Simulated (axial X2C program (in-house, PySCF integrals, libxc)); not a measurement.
# BrH: from the state search to constants

Aim: find the lowest determinant of BrH, scan the bond at several levels and fit the constants, once spin-free and once with spin–orbit coupling.

Method: all-electron X2C, Br dyall-cv3z, H dyall-v3z; program: an in-house X2C program for linear molecules on PySCF integrals.

All values are calculated.

**Experimental background.**

Huber and Herzberg, Constants of Diatomic Molecules, 1979 reports, for the gas: bond length Re 1.41444 Å; harmonic wavenumber ωe 2648.97 cm⁻¹.

The runs below are set against these values where they give the same quantity.

### Step 1. Input

The input, task.json:

```json
{
 "zs": [
  35,
  1
 ],
 "q": 0,
 "bas": [
  "dyall-cv3z",
  "dyall-v3z"
 ],
 "levels": [
  "PBE0",
  "HF",
  "LDA",
  "BP86",
  "B97-3"
 ],
 "cc": true,
 "r0": 1.46,
 "thr": -2.0,
 "nmax": 140
}
```

Keys: zs atomic numbers; q charge; bas basis sets; levels methods (HF also brings MP2); cc coupled cluster on or off; r0 starting distance in Å; thr threshold in hartree for freezing inner shells (an s shell follows its p shell); nmax most natural virtual spinors.

The run is started by

```console
$ python so2c.py task.json out
```

Spin-free means the one-electron spin-free X2C Hamiltonian; two-component (2c) means X2C with spin–orbit coupling and atomic mean-field two-electron Coulomb and Gaunt terms. Basis: Br dyall-cv3z contracted to [8s9p6d4f1g], H dyall-v3z contracted to [6s2p1d]; Gaussian nuclei, density fitting. Masses: Br 78.918 u, H 1.008 u.

Notation: σ, π±, δ± give the projection m of an orbital's angular momentum (0, ±1, ±2), α and β its spin, Λ and M_S the sums; ω is the projection of a spinor's total angular momentum and Ω the sum. Logs are in hartree.

The results follow Hamiltonian by Hamiltonian and level by level.

### Step 2. State search with PBE0

PBE0 moves the distance from 1.460 Å to 1.420 Å and compares determinants there.

Spin-free determinants:

```tsv
ΔE (eV)	state	open shells
0.00	M_S = 0, Λ = 0	closed shell
6.20	M_S = 1, Λ = 1	beyond closed shells: σα, π+α, π+β, π-α
6.40	M_S = 0, Λ = 1	beyond closed shells: σβ, π+α, π+β, π-α
14.69	M_S = 1, Λ = 0	beyond closed shells: π+α, π-α
15.98	M_S = 0, Λ = 0	beyond closed shells: π+β, π-α
```

Two-component determinants:

```json
{"ΔE (eV)": "0.00", "state": "Ω = 0", "open shells": "closed shell"}
{"ΔE (eV)": "6.04", "state": "Ω = 2", "open shells": "excess of +ω over −ω: ω = 1/2, ω = 3/2"}
{"ΔE (eV)": "6.24", "state": "Ω = 1", "open shells": "excess of +ω over −ω: ω = -1/2, ω = 3/2"}
{"ΔE (eV)": "6.55", "state": "Ω = 1", "open shells": "excess of +ω over −ω: 2 × ω = 1/2"}
{"ΔE (eV)": "15.63", "state": "Ω = 0", "open shells": "closed shell"}
```

### Step 3. PBE0, spin-free

State followed: M_S = 0, Λ = 0 (closed shell). The scan is laid around 1.420 Å, a first estimate of the minimum, and this SCF restarts from the orbitals of the search.

Output at 1.420 Å:

```text
spin-free X2C-1e  PBE0
basis functions 119  fitting functions 671  grid points 5070
iter        total energy     max residual
   1      -2606.656942517     1.11e-05
   2      -2606.656942517     1.19e-05
converged
one-electron -3650.13306599  Coulomb 1123.46449825  exact exchange -22.86650339  xc functional -70.16497165  nuclear repulsion 13.04310027
```

Along the bond, energies from the lowest point:

```csv
R (Å),E (eV),μ (D),HOMO (eV),LUMO (eV),iterations
1.235,0.5946,0.79,-8.83,0.46,9
1.292,0.2544,0.81,-8.80,0.23,8
1.335,0.1032,0.83,-8.77,0.03,8
1.377,0.0228,0.85,-8.75,-0.19,8
1.420,0.0000,0.87,-8.73,-0.44,2
1.470,0.0316,0.89,-8.71,-0.73,8
1.519,0.1124,0.92,-8.69,-1.04,8
1.583,0.2706,0.96,-8.66,-1.44,8
1.661,0.5223,1.01,-8.63,-1.93,8
1.775,0.9560,1.08,-8.60,-2.61,9
1.931,1.6034,1.19,-8.56,-3.44,9
2.130,2.4126,1.33,-8.52,-4.33,9
```

Dipoles are positive if H is the positive end.

Outer orbitals at the reference distance:

```tsv
symmetry	occupied	ε (eV)	atomic character
σα	yes	-22.82	74% Br s, 18% H s, 7% H p
σα	yes	-12.50	60% Br p, 29% H s, 8% Br s
π+α	yes	-8.73	95% Br p, 4% H p
π-α	yes	-8.73	95% Br p, 4% H p
σα	no	-0.44	49% H s, 19% H p, 16% Br p
σα	no	2.31	64% H s, 20% Br d, 12% Br p
σα	no	5.47	71% Br p, 23% Br s, 4% H p
π+α	no	5.90	98% Br p
```

PBE0 fields in the half plane through the axis: z from -2.4 to 3.6 Å across, distance from the axis 0.15 to 2.25 Å upwards; Br lies at z = 0 and H at z = 1.420 Å; the ELF is damped to zero where the density is low.

log10 density (e/bohr³). Ten even steps from '0' (-6.31 ) to '9' (1.44 ):
```
122333444443332221100
223344444444433322110
233444555554443332210
233455566655544433211
334455666666555443221
334556677766655543321
334566778776666544322
344566799977776544322
```

ELF. Ten even steps from '0' (0.00 ) to '9' (1.00 ):
```
000000122210000000000
000012455431000000000
000125677642100000000
000146788764211000000
000257888875444210000
000257875666788630000
000357413137999972000
000356272718999983000
```

Re = 1.418 Å, ωe = 2656 cm⁻¹, ωexe = 41 cm⁻¹, Be = 8.424 cm⁻¹, De = 3.94 eV, μ = 0.87 D.

### Step 4. HF, spin-free

Output at 1.420 Å:

```text
spin-free X2C-1e  HF
basis functions 119  fitting functions 671  grid points 5070
iter        total energy     max residual
   1      -2605.091481041     2.17e-01
   2      -2605.105156688     4.45e-03
   3      -2605.105393450     2.01e-03
   4      -2605.105416690     7.72e-04
   5      -2605.105421350     1.14e-04
   6      -2605.105421894     3.46e-05
   7      -2605.105421919     8.12e-06
   8      -2605.105421921     1.59e-06
converged
one-electron -3650.04098876  Coulomb 1123.41546821  exact exchange -91.52300164  xc functional 0.00000000  nuclear repulsion 13.04310027
```

Re = 1.404 Å, ωe = 2789 cm⁻¹, ωexe = 38.8 cm⁻¹, Be = 8.593 cm⁻¹, De = 2.79 eV, μ = 0.93 D.

### Step 5. LDA, spin-free

Output at 1.420 Å:

```text
spin-free X2C-1e  LDA
basis functions 119  fitting functions 671  grid points 5070
iter        total energy     max residual
   1      -2603.222564237     2.84e-01
   2      -2603.229647254     8.30e-03
   3      -2603.229663972     9.74e-03
   4      -2603.229975269     6.50e-04
   5      -2603.229978131     3.02e-04
   6      -2603.229978909     2.53e-05
   7      -2603.229978916     1.44e-05
   8      -2603.229978919     6.02e-07
   9      -2603.229978919     1.16e-07
converged
one-electron -3649.68668706  Coulomb 1122.96046896  exact exchange 0.00000000  xc functional -89.54686109  nuclear repulsion 13.04310027
```

Re = 1.429 Å, ωe = 2565 cm⁻¹, ωexe = 41.5 cm⁻¹, Be = 8.292 cm⁻¹, De = 4.56 eV, μ = 0.90 D.

### Step 6. BP86, spin-free

The SCF at the reference distance of 1.420 Å:

```text
spin-free X2C-1e  BP86
basis functions 119  fitting functions 671  grid points 5070
iter        total energy     max residual
   1      -2607.291423138     9.99e-02
   2      -2607.293970687     3.76e-03
   3      -2607.293931467     4.10e-03
   4      -2607.294032845     3.06e-04
   5      -2607.294033183     3.06e-04
   6      -2607.294034315     1.44e-05
   7      -2607.294034319     5.79e-06
   8      -2607.294034319     8.12e-07
converged
one-electron -3649.96324848  Coulomb 1123.28072292  exact exchange 0.00000000  xc functional -93.65460902  nuclear repulsion 13.04310027
```

Re = 1.431 Å, ωe = 2548 cm⁻¹, ωexe = 42.5 cm⁻¹, Be = 8.267 cm⁻¹, De = 4.13 eV, μ = 0.83 D.

### Step 7. B97-3, spin-free

The SCF at the reference distance of 1.420 Å:

```text
spin-free X2C-1e  B97-3
basis functions 119  fitting functions 671  grid points 5070
iter        total energy     max residual
   1      -2606.721144685     3.34e-02
   2      -2606.721449349     2.75e-03
   3      -2606.721462022     2.29e-03
   4      -2606.721475769     1.11e-04
   5      -2606.721475895     5.62e-05
   6      -2606.721475936     1.40e-05
   7      -2606.721475937     1.40e-06
converged
one-electron -3650.22902473  Coulomb 1123.56876279  exact exchange -24.63328369  xc functional -68.47103058  nuclear repulsion 13.04310027
```

Re = 1.418 Å, ωe = 2655 cm⁻¹, ωexe = 40.8 cm⁻¹, Be = 8.425 cm⁻¹, De = 3.92 eV, μ = 0.85 D.

### Step 8. Correlated methods, spin-free

Correlated methods: 8 electrons correlated (frozen shells, counted by type: Br 3 s, 2 p, 1 d; H none), 144 virtual spinors in MP2, 74 natural virtuals in coupled cluster.

Output of the correlated part at 1.420 Å:

```text
correlated 8  virtual 144  natural virtual 74  E(MP2) -0.179037375  MP2 remainder -0.003839994
iter   CCSD correlation   residual
   1     -0.189548685   7.17e-02
   2     -0.194009131   2.20e-02
   3     -0.194148674   4.49e-03
   4     -0.194166562   1.25e-03
   5     -0.194164910   2.21e-04
   6     -0.194164930   5.71e-05
   7     -0.194165254   1.56e-05
   8     -0.194165245   3.71e-06
(T) -0.006440113  T1 0.0087  D1 0.0116  max T2 0.088
```

T1 in the output is the amplitude norm over the root of the electron number; divide by √2 for the Lee–Taylor value.

MP2: Re = 1.410 Å, ωe = 2717 cm⁻¹, Be = 8.515 cm⁻¹, De = 3.91 eV.

CCSD: Re = 1.415 Å, ωe = 2671 cm⁻¹, ωexe = 44.7 cm⁻¹, Be = 8.465 cm⁻¹, De = 3.90 eV. T1 at Re = 0.006 (Lee–Taylor, the printed value over √2).

CCSD(T): Re = 1.417 Å, ωe = 2653 cm⁻¹, ωexe = 45.7 cm⁻¹, Be = 8.441 cm⁻¹, De = 3.95 eV. T1 at Re = 0.006 (Lee–Taylor, the printed value over √2).

### Step 9. The spin-free curves together

Energy (eV) of the followed determinant, spin-free, from each level's lowest point:

```
R (Å)   PBE0     HF    MP2   CCSD  CCSD(T)    LDA   BP86  B97-3
1.235  0.595  0.539  0.563    n/a      n/a  0.638  0.648  0.594
1.292  0.254  0.212  0.231  0.243    0.249  0.287  0.293  0.254
1.335  0.103  0.073  0.087  0.095    0.100  0.126  0.130  0.103
1.377  0.023  0.007  0.014  0.019    0.021  0.034  0.037  0.023
1.420  0.000  0.000  0.000  0.000    0.000  0.000  0.000  0.000
1.470  0.032  0.052  0.042  0.036    0.033  0.017  0.015  0.032
1.519  0.112  0.154  0.133  0.120    0.114  0.083  0.078  0.112
1.583  0.271  0.342  0.305  0.281    0.271  0.222  0.212  0.271
1.661  0.522  0.633  0.572    n/a      n/a  0.449  0.434  0.522
1.775  0.956  1.127  1.027    n/a      n/a  0.846  0.823  0.956
1.931  1.603  1.864  1.698    n/a      n/a  1.444  1.407  1.604
2.130  2.413  2.794  2.525    n/a      n/a  2.194  2.136  2.413
```

### Step 10. PBE0, 2c

State followed: Ω = 0 (closed shell). The scan is laid around 1.420 Å, a first estimate of the minimum, and this SCF restarts from the orbitals of the search.

Output at 1.420 Å:

```text
two-component X2C + atomic mean field  PBE0
basis functions 119  fitting functions 671  grid points 5070
iter        total energy     max residual
   1      -2605.753689496     8.08e-06
   2      -2605.753689498     7.84e-06
converged
one-electron -3647.78288614  Coulomb 1122.97261853  exact exchange -22.85718005  xc functional -70.13637031  nuclear repulsion 13.04310027  atomic mean-field constant -0.99297180
```

Along the bond, energies from the lowest point:

| R (Å) | E (eV) | μ (D) | HOMO (eV) | LUMO (eV) | iterations |
| --- | --- | --- | --- | --- | --- |
| 1.235 | 0.5990 | 0.78 | -8.66 | 0.46 | 9 |
| 1.292 | 0.2574 | 0.80 | -8.63 | 0.24 | 8 |
| 1.335 | 0.1052 | 0.82 | -8.61 | 0.03 | 8 |
| 1.377 | 0.0238 | 0.84 | -8.59 | -0.19 | 8 |
| 1.420 | 0.0000 | 0.86 | -8.57 | -0.43 | 2 |
| 1.470 | 0.0304 | 0.89 | -8.55 | -0.73 | 8 |
| 1.519 | 0.1101 | 0.91 | -8.53 | -1.04 | 8 |
| 1.583 | 0.2669 | 0.95 | -8.50 | -1.44 | 8 |
| 1.661 | 0.5168 | 1.00 | -8.47 | -1.92 | 8 |
| 1.775 | 0.9476 | 1.07 | -8.44 | -2.60 | 9 |
| 1.931 | 1.5907 | 1.16 | -8.40 | -3.43 | 10 |
| 2.130 | 2.3934 | 1.29 | -8.37 | -4.30 | 10 |

Dipoles are positive if H is the positive end.

Outer spinors at the reference distance:

```json
{"ω": "1/2", "occupied": "yes", "ε (eV)": "-22.83", "atomic character": "74% Br s, 18% H s, 7% H p", "λ mixture": "100% σ"}
{"ω": "1/2", "occupied": "yes", "ε (eV)": "-12.51", "atomic character": "61% Br p, 29% H s, 8% Br s", "λ mixture": "100% σ"}
{"ω": "1/2", "occupied": "yes", "ε (eV)": "-8.89", "atomic character": "95% Br p, 4% H p", "λ mixture": "100% π"}
{"ω": "3/2", "occupied": "yes", "ε (eV)": "-8.57", "atomic character": "95% Br p, 4% H p", "λ mixture": "100% π"}
{"ω": "1/2", "occupied": "no", "ε (eV)": "-0.43", "atomic character": "48% H s, 19% H p, 16% Br p", "λ mixture": "100% σ"}
{"ω": "1/2", "occupied": "no", "ε (eV)": "2.31", "atomic character": "64% H s, 20% Br d, 12% Br p", "λ mixture": "100% σ"}
{"ω": "1/2", "occupied": "no", "ε (eV)": "5.45", "atomic character": "72% Br p, 22% Br s, 4% H p", "λ mixture": "96% σ, 4% π"}
{"ω": "1/2", "occupied": "no", "ε (eV)": "5.85", "atomic character": "97% Br p", "λ mixture": "96% π, 4% σ"}
```

PBE0 fields in the half plane through the axis: z from -2.4 to 3.6 Å across, distance from the axis 0.15 to 2.25 Å upwards; Br lies at z = 0 and H at z = 1.420 Å; the ELF is damped to zero where the density is low.

log10 density (e/bohr³). Ten even steps from '0' (-6.30 ) to '9' (1.44 ):
```
122333444443332221100
223344444444433322110
233444555554443332210
233455566655544433211
334455666666555443221
334556677766655543321
334566778776666544322
344566799977776544322
```

ELF. Ten even steps from '0' (0.00 ) to '9' (1.00 ):
```
000000122210000000000
000012455431000000000
000125677642100000000
000146788764211000000
000257888875444210000
000257875666788630000
000357413137999972000
000356272718999983000
```

Re = 1.419 Å, ωe = 2650 cm⁻¹, ωexe = 41.1 cm⁻¹, Be = 8.413 cm⁻¹, De = 3.84 eV, μ = 0.86 D.

### Step 11. HF, 2c

The SCF at the reference distance of 1.420 Å:

```text
two-component X2C + atomic mean field  HF
basis functions 119  fitting functions 671  grid points 5070
iter        total energy     max residual
   1      -2604.188859352     2.17e-01
   2      -2604.202529051     4.45e-03
   3      -2604.202766308     2.02e-03
   4      -2604.202789585     7.71e-04
   5      -2604.202794272     1.14e-04
   6      -2604.202794825     3.54e-05
   7      -2604.202794851     8.12e-06
   8      -2604.202794853     1.61e-06
   9      -2604.202794853     4.35e-07
converged
one-electron -3647.68995302  Coulomb 1122.92271547  exact exchange -91.48568578  xc functional 0.00000000  nuclear repulsion 13.04310027  atomic mean-field constant -0.99297180
```

Re = 1.405 Å, ωe = 2784 cm⁻¹, ωexe = 38.9 cm⁻¹, Be = 8.583 cm⁻¹, De = 2.63 eV, μ = 0.92 D.

### Step 12. LDA, 2c

Output at 1.420 Å:

```text
two-component X2C + atomic mean field  LDA
basis functions 119  fitting functions 671  grid points 5070
iter        total energy     max residual
   1      -2602.320031365     2.84e-01
   2      -2602.327116264     8.30e-03
   3      -2602.327132218     9.76e-03
   4      -2602.327444609     6.55e-04
   5      -2602.327447487     3.05e-04
   6      -2602.327448266     2.67e-05
   7      -2602.327448274     1.43e-05
   8      -2602.327448278     5.96e-07
   9      -2602.327448278     1.17e-07
converged
one-electron -3647.33609866  Coulomb 1122.46814532  exact exchange 0.00000000  xc functional -89.50962340  nuclear repulsion 13.04310027  atomic mean-field constant -0.99297180
```

Re = 1.430 Å, ωe = 2559 cm⁻¹, ωexe = 41.6 cm⁻¹, Be = 8.281 cm⁻¹, De = 4.40 eV, μ = 0.89 D.

### Step 13. BP86, 2c

The SCF at the reference distance of 1.420 Å:

```text
two-component X2C + atomic mean field  BP86
basis functions 119  fitting functions 671  grid points 5070
iter        total energy     max residual
   1      -2606.387764002     9.98e-02
   2      -2606.390311408     3.78e-03
   3      -2606.390272703     4.10e-03
   4      -2606.390373293     3.05e-04
   5      -2606.390373620     3.06e-04
   6      -2606.390374732     1.44e-05
   7      -2606.390374736     5.78e-06
   8      -2606.390374736     8.17e-07
converged
one-electron -3647.61296270  Coulomb 1122.78872017  exact exchange 0.00000000  xc functional -93.61626068  nuclear repulsion 13.04310027  atomic mean-field constant -0.99297180
```

Re = 1.432 Å, ωe = 2542 cm⁻¹, ωexe = 42.6 cm⁻¹, Be = 8.255 cm⁻¹, De = 4.01 eV, μ = 0.82 D.

### Step 14. B97-3, 2c

The SCF at the reference distance of 1.420 Å:

```text
two-component X2C + atomic mean field  B97-3
basis functions 119  fitting functions 671  grid points 5070
iter        total energy     max residual
   1      -2605.818069341     3.33e-02
   2      -2605.818374148     2.76e-03
   3      -2605.818386812     2.30e-03
   4      -2605.818400496     1.12e-04
   5      -2605.818400622     5.64e-05
   6      -2605.818400663     1.40e-05
   7      -2605.818400665     1.42e-06
converged
one-electron -3647.87855562  Coulomb 1123.07657981  exact exchange -24.62323701  xc functional -68.44331632  nuclear repulsion 13.04310027  atomic mean-field constant -0.99297180
```

Re = 1.419 Å, ωe = 2649 cm⁻¹, ωexe = 40.9 cm⁻¹, Be = 8.414 cm⁻¹, De = 3.80 eV, μ = 0.85 D.

### Step 15. MP2 and beyond, 2c

Correlated methods: 8 electrons correlated (frozen shells, counted by type: Br 3 s, 2 p, 1 d; H none), 144 virtual spinors in MP2, 74 natural virtuals in coupled cluster.

Output of the correlated part at 1.420 Å:

```text
correlated 8  virtual 144  natural virtual 74  E(MP2) -0.178968919  MP2 remainder -0.003837856
iter   CCSD correlation   residual
   1     -0.189489160   7.17e-02
   2     -0.193951704   2.20e-02
   3     -0.194091067   4.50e-03
   4     -0.194109003   1.25e-03
   5     -0.194107325   2.22e-04
   6     -0.194107347   5.73e-05
   7     -0.194107670   1.56e-05
   8     -0.194107661   3.70e-06
(T) -0.006434937  T1 0.0087  D1 0.0116  max T2 0.088
```

MP2: Re = 1.411 Å, ωe = 2713 cm⁻¹, Be = 8.506 cm⁻¹, De = 3.77 eV.

CCSD: Re = 1.415 Å, ωe = 2665 cm⁻¹, ωexe = 44.9 cm⁻¹, Be = 8.455 cm⁻¹, De = 3.76 eV. T1 at Re = 0.006 (Lee–Taylor, the printed value over √2).

CCSD(T): Re = 1.417 Å, ωe = 2648 cm⁻¹, ωexe = 45.8 cm⁻¹, Be = 8.431 cm⁻¹, De = 3.81 eV. T1 at Re = 0.006 (Lee–Taylor, the printed value over √2).

### Step 16. The 2c curves together

Energy (eV) of the followed determinant, 2c, from each level's lowest point:

```
R (Å)   PBE0     HF    MP2   CCSD  CCSD(T)    LDA   BP86  B97-3
1.235  0.599  0.543  0.567    n/a      n/a  0.642  0.652  0.598
1.292  0.257  0.215  0.234  0.246    0.252  0.290  0.296  0.257
1.335  0.105  0.075  0.089  0.097    0.101  0.128  0.132  0.105
1.377  0.024  0.008  0.015  0.020    0.022  0.035  0.038  0.024
1.420  0.000  0.000  0.000  0.000    0.000  0.000  0.000  0.000
1.470  0.030  0.050  0.041  0.035    0.032  0.016  0.014  0.030
1.519  0.110  0.152  0.131  0.118    0.112  0.081  0.075  0.110
1.583  0.267  0.338  0.301  0.277    0.268  0.218  0.209  0.267
1.661  0.517  0.627  0.567    n/a      n/a  0.443  0.428  0.517
1.775  0.948  1.119  1.020    n/a      n/a  0.837  0.814  0.948
1.931  1.591  1.852  1.688    n/a      n/a  1.431  1.393  1.591
2.130  2.393  2.776  2.510    n/a      n/a  2.174  2.115  2.394
```

The whole job took 30 s on 2 threads of Intel Xeon 6975P-C (Granite Rapids), shared host; peak memory 0.37 GiB.

### Step 17. Results

Lowest determinant that the search found at its distance, spin-free: M_S = 0, Λ = 0 (closed shell).

Lowest determinant that the search found at its distance, 2c: Ω = 0 (closed shell).

```
Hamiltonian    level  Re (Å)  ωe (cm⁻¹)  De (eV)  μ (D)
  spin-free     PBE0   1.418       2656     3.94   0.87
  spin-free       HF   1.404       2789     2.79   0.93
  spin-free      MP2   1.410       2717     3.91    n/a
  spin-free     CCSD   1.415       2671     3.90    n/a
  spin-free  CCSD(T)   1.417       2653     3.95    n/a
  spin-free      LDA   1.429       2565     4.56   0.90
  spin-free     BP86   1.431       2548     4.13   0.83
  spin-free    B97-3   1.418       2655     3.92   0.85
         2c     PBE0   1.419       2650     3.84   0.86
         2c       HF   1.405       2784     2.63   0.92
         2c      MP2   1.411       2713     3.77    n/a
         2c     CCSD   1.415       2665     3.76    n/a
         2c  CCSD(T)   1.417       2648     3.81    n/a
         2c      LDA   1.430       2559     4.40   0.89
         2c     BP86   1.432       2542     4.01   0.82
         2c    B97-3   1.419       2649     3.80   0.85
```

Dipoles are positive if H is the positive end.

Measured (Huber and Herzberg, Constants of Diatomic Molecules, 1979): Re = 1.414435 Å, ωe = 2648.975 cm⁻¹.

Differences from the measured constants (2c results):

| level | Re (mÅ) | ωe (%) |
| --- | --- | --- |
| PBE0 | +5 | +0.1 |
| HF | -10 | +5.1 |
| MP2 | -3 | +2.4 |
| CCSD | +1 | +0.6 |
| CCSD(T) | +3 | 0.0 |
| LDA | +16 | -3.4 |
| BP86 | +18 | -4.0 |
| B97-3 | +4 | 0.0 |

Time per point (s) on 2 threads of Intel Xeon 6975P-C (Granite Rapids), shared host (2c runs; CCSD comes with the CCSD(T) run); the times are rough: PBE0 0.11, HF 0.052, MP2 0.077, CCSD(T) 0.76, LDA 0.072, BP86 0.1, B97-3 0.12.

Cheap and still within 10 mÅ and 2.5 % of the measured constants: B97-3 (0.12 s), PBE0 (0.11 s), MP2 (0.077 s), against 0.76 s for the dearest run.

**Reading.** Judged by the measured constants: best bond length CCSD (+1 mÅ), worst BP86 (+18 mÅ); best wavenumber CCSD(T) and B97-3 (0.0 %), worst HF (+5.1 %). Hartree–Fock falls on the short and stiff side, its usual fault. At CCSD(T), going from spin-free to two-component changes Re by +1 mÅ, ωe by -0.2 %, which is small (part of it comes from the scalar share of the two-electron terms). De moves by -0.14 eV; both De rest on single-determinant atoms, which can miss part of an open shell's spin–orbit lowering.

De refers to Br + H, each in the lowest determinant found, which need not be this curve's own limit. The state is a single determinant with fixed occupations, the lowest that a limited PBE0 search found. Closed shells are restricted here (equal orbitals for both partners), which fails at long range if the bond breaks into open shells. De is counted from the lowest determinant-based energies of the atoms at the same level, without counterpoise correction. CCSD and (T) use frozen natural virtuals with an MP2 correction for the truncation.
